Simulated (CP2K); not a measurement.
HfB under changes of volume

One of the cells (12.326 Å³/atom); the others are scaled copies at fixed shape and fractional positions:

```
CELL_PARAMETERS angstrom
3.26683 0.00000 0.00000
1.63342 2.82916 0.00000
1.63342 0.94305 2.66736
ATOMIC_POSITIONS crystal
Hf 0.50000 0.50000 0.50000
B 0.00000 0.00000 0.00000
```

* Program: CP2K 2026.2
* Functional: LDA
* Potentials or basis: GTH_POTENTIALS Hf GTH-PADE-q12, B GTH-PADE-q3; TZVP-MOLOPT-PBE-GTH basis
* Density cutoff: 6123 eV
* k mesh: 10 × 10 × 10
* Occupations: fermi-dirac, width 0.05 eV
* Spin: no spin polarisation

```csv
volume (Å³/atom),energy over the lowest point (meV/atom),pressure (GPa)
11.587,0.00,-43.3
11.833,71.19,-47.9
12.080,147.28,-51.3
12.326,229.00,-53.8
12.573,312.89,-55.8
12.819,397.54,-57.5
13.066,?,?
```

Problem. What does the run at 13.066 Å³/atom give?

Solution. Energy over the lowest point 485.28 meV/atom; pressure -58.1 GPa.

Worked out: A Birch-Murnaghan fit of order 3 (a polynomial in V^(-2/3)) to the other rows has no minimum within the range. It gives 482.92 meV/atom at 13.066 Å³/atom, against the run's 485.28, and -dE/dV = -55.2 GPa, against -58.1.

Energies are extrapolated to zero smearing.

Caveats: the basis of atomic orbitals isn't converged, which shifts pressures, moduli and gaps; the run breaks the cell's symmetry a little (some runs).

Time and hardware: 7 timed runs behind this (LDA single point; inputs of 2 atoms) took 1.9 to 3 min of wall time each (median 2.8 min), on one thread of Intel Xeon Platinum 8259CL (Skylake/Cascade Lake). Launch command: `OMP_NUM_THREADS=1 cp2k.psmp -i hfb_eos.inp -o hfb_eos.out`. The hosts were shared, so the times are rough.
